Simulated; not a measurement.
**TiPd: restoring forces**

TiPd is deformed so: atom 2 (Pd) moved by (0.050, 0.000, 0.000) Å. What stress and forces result, by LAPW, PAW and all-electron datasets made for the crystal?

Method: DFT PBE, scalar-relativistic.

### 1 Starting point

It takes space group Pm-3m (No. 221, cubic). The conventional cell has a = 3.180 Å, b = 3.180 Å, c = 3.180 Å, α = 90.00°, β = 90.00°, γ = 90.00°. Around Ti (site symmetry m-3m) lie 8 Pd at 2.75 Å. Pd (site symmetry m-3m) is surrounded by 8 Ti at 2.75 Å.

Structure file:

```
CELL_PARAMETERS angstrom
3.18000 0.00000 0.00000
0.00000 3.18000 0.00000
0.00000 0.00000 3.18000
ATOMIC_POSITIONS crystal
Ti 0.50000 0.50000 0.50000
Pd 0.00000 0.00000 0.00000
```

Atoms are numbered in the order of the input: Ti1, Pd2.

### 2 The deformed structure

Space group Pm-3m before, P4mm after.

### 3 LAPW, all electrons

input.yaml reads:

```yaml
crystal:
  lattice:
    - [3.18, 0.0, 0.0]
    - [0.0, 3.18, 0.0]
    - [0.0, 0.0, 3.18]
  atoms:
    - { symbol: Ti, position: [0.5, 0.5, 0.5] }
    - { symbol: Pd, position: [0.0157232704, 0.0, 0.0] }
kpoints:
  mp_grid: { grid: [13, 13, 13] }
scf:
  occupations: { method: fermi_dirac, width: 0.08 }
hamiltonian:
  xc: pbe
  pseudopotentials: { kind: all_electron, lapw: { basis_error: 0.00025 } }
output:
  forces: true
  stress: true
  eigenvalues: true
```

Standard output (excerpt; [...] marks lines left out):

```text
LAPW: plane waves up to 8.849 Å⁻¹, error target 2.5e-4 eV per atom; small_component_spin mean_spin; Ti in spheres of 1.333 Å, 12 of its electrons in bands, Dirac shells []; Pd in spheres of 1.392 Å, 28 of its electrons in bands, Dirac shells []
[...]
Pseudopotentials: kind: all_electron
Pseudopotential: Ti, LAPW, valence charge 12, Koelling and Harmon's equation, gaussian nucleus
Pseudopotential: Pd, LAPW, valence charge 28, Koelling and Harmon's equation, gaussian nucleus
Functional definition: PBE
[...]
Crystal: 2 atoms, lattice volume = 32.157 Å³
Basis set: ecut = 298.3582091264849 eV, 389 PW (Γ), exchange–correlation at level 2
Bands: 24, of which v1, the nominal top of the filled ones, is band 20 counted from 1 (19 counted from 0)
Symmetry: 8 space group operations
Space group: P4mm (ITA 99), of the structure as read, at distance tolerance 3.2e-5 Å
k-points: 196 of 2197 (time reversal used)
[...]
SCF iter   1: F=—  HF=-160545.728611 eV  |F-HF|=—  |Δ(HF+E_count)|=         —  Δρ=1.81e-1  dr2=1.91e1  ethr=4.78e-2  ⟨swp⟩=2.0  Hψ=30686  notcnv=0
[...]
the basis was enlarged: its passes take 300.3 KiB over the memory plan, 1 of 1 planned eigensolver slots
[...]
SCF iter  12: F=-160540.973511 eV  HF=-160540.973511 eV  |F-HF|=6.55e-8  |Δ(HF+E_count)|=   1.21e-8  Δρ=8.67e-6  dr2=4.16e-8  ethr=1.65e-10  ⟨swp⟩=2.1  Hψ=14426  notcnv=0
[...]
SCF converged after 12 iterations
Free energy (F): -160540.973511 eV
[...]
E sigma→0 (E₀):  -160540.940401 eV
Entropy (-TS):   -0.066221 eV (-33.110 meV/atom)
Fermi energy:    17.943111 eV
[...]
--- Forces (eV/Å), atoms counted from 1 ---
  atom   1  Ti     0.15424181     0.00000000     0.00000000
  atom   2  Pd    -0.15423477    -0.00000000     0.00000000
[...]
--- Stress (GPa, compression-positive) ---
       -0.397369       0.000000       0.000000
        0.000000      -0.340177       0.000000
        0.000000       0.000000      -0.340177
  P = ⅓ Tr σ = -0.3592 GPa (-3.592 kbar)
--- Band table (eV; the first three rows and the last of 196) ---
  k-point 0: bands = ["-307.4573", "-307.4566", "-307.4566", "-307.4469", "-307.4458", "-67.1504", "-39.5717", "-32.8489", "-32.8489", "-32.8468", "-15.7332", "-15.7332", "-15.7320", "10.6594", "12.8515", "12.8602", "14.9374", "14.9454", "14.9454", "18.3806", "18.3963", "20.0465", [...]
[...]
```

Run time: 1.7 min. Hardware: 1 thread, shared host.

Read from it: pressure -0.36 GPa; no gap; largest force 0.154 eV/Å.

### 4 Frozen-core PAW

Changes to input.yaml since step 3:

```diff
@@ -14,3 +14,3 @@
   xc: pbe
-  pseudopotentials: { kind: all_electron, lapw: { basis_error: 0.00025 } }
+  pseudopotentials: { kind: paw }
 output:
@@ -19 +19,2 @@
   eigenvalues: true
+  efg: { contact_densities: true }
```

Standard output (excerpt; [...] marks lines left out):

```text
Pd: output.efg is read without spin–orbit coupling, which moves field gradients at and beside such atoms by some per cent and up to a factor of two; PAW files take it under magnetization.noncollinear and magnetization.spin_orbit
[...]
Pseudopotentials: kind: paw
Pseudopotential: Ti, paw, valence charge 12, recommended cutoff 420 eV (normal)
Pseudopotential: Pd, paw, valence charge 18, recommended cutoff 420 eV (normal)
[... 1 set-up line as earlier in the session ...]
[...]
Crystal: 2 atoms, lattice volume = 32.157 Å³
Basis set: ecut = 420 eV, 619 PW (Γ), exchange–correlation on 48×48×48 points (8 copies of the dense FFT grid, shifted against one another)
Bands: 19, of which v1, the nominal top of the filled ones, is band 15 counted from 1 (14 counted from 0)
[... 2 set-up lines as earlier in the session ...]
[...]
  atom   1  Ti     0.15426451     0.00000000     0.00000000
  atom   2  Pd    -0.15417188     0.00000000     0.00000000
[...]
--- Stress (GPa, compression-positive) ---
       -0.362341       0.000000       0.000000
        0.000000      -0.304999       0.000000
        0.000000       0.000000      -0.304999
  P = ⅓ Tr σ = -0.3241 GPa (-3.241 kbar)
--- PAW observables at the nuclei: V_zz in 10²¹ V/m², potentials from the cell's mean, atoms counted from 1 ---
  atom   1  Ti V_zz =    -0.002335   η = 0.0000   by run symmetry: allowed
            electrostatic potential = -2534.539102 V   contact ρ = 56788.605501 e/Å³
  atom   2  Pd V_zz =    -0.085249   η = 0.0000   by run symmetry: allowed
            electrostatic potential = -7251.195277 V   contact ρ = 865691.233021 e/Å³
--- Band table (eV; the first three rows and the last of 196) ---
  k-point 0: bands = ["-68.1500", "-40.5647", "-33.8476", "-33.8476", "-33.8454", "-16.7258", "-16.7258", "-16.7246", "9.6641", "11.8580", "11.8666", "13.9414", "13.9494", "13.9494", "17.3852", "17.4009", "19.0520", "19.0520", "19.0590"]
[...]
```

Run time: 9 s. Hardware: 1 thread, shared host.

In short: pressure -0.32 GPa; no gap; largest force 0.154 eV/Å; Vzz Ti1 0 (by symmetry or below 0.004), Pd2 -0.09 (η = 0.00) (10²¹ V/m²).

### 5 All-electron PAW on datasets made for the crystal

Changes to input.yaml since step 4:

```diff
@@ -14,3 +14,3 @@
   xc: pbe
-  pseudopotentials: { kind: paw }
+  pseudopotentials: { kind: all_electron, datasets: crystal }
 output:
```

Standard output (excerpt; [...] marks lines left out):

```text
[...]
band count auto-derived: 13 (N_el = 14.0; filled up to band 7; 11 by the electrons, moments and atoms)
Pd: output.efg is read without spin–orbit coupling, which moves field gradients at and beside such atoms by some per cent and up to a factor of two; PAW files take it under magnetization.noncollinear and magnetization.spin_orbit
[...]
[... 1 set-up line as earlier in the session ...]
Pseudopotential: Ti, paw, valence charge 12, recommended cutoff 260 eV (normal), Koelling and Harmon's equation, gaussian nucleus
Pseudopotential: Pd, paw, valence charge 18, recommended cutoff 260 eV (normal), Koelling and Harmon's equation, gaussian nucleus
[... 1 set-up line as earlier in the session ...]
[...]
Crystal: 2 atoms, lattice volume = 32.157 Å³
Basis set: ecut = 260 eV, 305 PW (Γ), exchange–correlation on 36×36×36 points (8 copies of the dense FFT grid, shifted against one another)
[...]
  atom   1  Ti     0.15445326     0.00000000     0.00000000
  atom   2  Pd    -0.15447655    -0.00000000     0.00000000
[...]
--- Stress (GPa, compression-positive) ---
       -0.391576      -0.000000       0.000000
       -0.000000      -0.334263       0.000000
        0.000000       0.000000      -0.334263
  P = ⅓ Tr σ = -0.3534 GPa (-3.534 kbar)
  It holds what live shells' own plane waves past their cutoff add
--- PAW observables at the nuclei: V_zz in 10²¹ V/m², potentials from the cell's mean, atoms counted from 1 ---
  atom   1  Ti V_zz =    -0.002140   η = 0.0000   by run symmetry: allowed
            electrostatic potential = -2534.447684 V   contact ρ = 56836.022240 e/Å³
  atom   2  Pd V_zz =    -0.085358   η = 0.0000   by run symmetry: allowed
            electrostatic potential = -7251.291095 V   contact ρ = 865701.424250 e/Å³
--- Band table (eV; the first three rows and the last of 196) ---
  k-point 0: bands = ["10.6594", "12.8514", "12.8600", "14.9375", "14.9454", "14.9454", "18.3806", "18.3963", "20.0466", "20.0466", "20.0536"]
[...]
```

Wall time 26 s (1 thread, shared host).

In short: pressure -0.35 GPa; no gap; largest force 0.154 eV/Å; Vzz Ti1 0 (by symmetry or below 0.004), Pd2 -0.09 (η = 0.00) (10²¹ V/m²).

### 6 Stress and forces compared

Stress (GPa, compression positive):

```csv
method,xx,yy,zz,yz,xz,xy
LAPW,-0.40,-0.34,-0.34,0.00,0.00,0.00
PAW,-0.36,-0.30,-0.30,0.00,0.00,0.00
crystal datasets,-0.39,-0.33,-0.33,0.00,0.00,0.00
```

Forces (eV/Å):

```csv
atom,LAPW x,LAPW y,LAPW z,PAW x,PAW y,PAW z,crystal datasets x,crystal datasets y,crystal datasets z
Ti1,0.154,0.000,0.000,0.154,0.000,0.000,0.154,0.000,0.000
Pd2,-0.154,0.000,0.000,-0.154,0.000,0.000,-0.154,0.000,0.000
```

| method | pressure (GPa) | largest force (eV/Å) | Vzz Pd2 (10²¹ V/m²) | SCF cycles, all passes | time |
| --- | --- | --- | --- | --- | --- |
| LAPW | -0.36 | 0.154 | – | 12 | 1.7 min |
| PAW | -0.32 | 0.154 | -0.09 | 6 | 9 s |
| crystal datasets | -0.35 | 0.154 | -0.09 | 11 | 26 s |

### 7 Summary of results

| quantity | value |
| --- | --- |
| pressure | LAPW -0.36, PAW -0.32, crystal datasets -0.35 GPa |
| largest shear or deviatoric stress (LAPW) | 0.04 GPa |
| force on Pd2 along the move | -0.154 eV/Å |

**Reading.** The force on Pd2 points against the move, a stiffness of 3.08 eV/Å² with all periodic images moving together. No run of the undeformed cell stands beside it, so the pressure holds what the given cell had before the change. PAW: stress within 0.04 GPa of LAPW, forces within 1 meV/Å. Crystal datasets: stress within 0.01 GPa of LAPW, forces within 1 meV/Å.
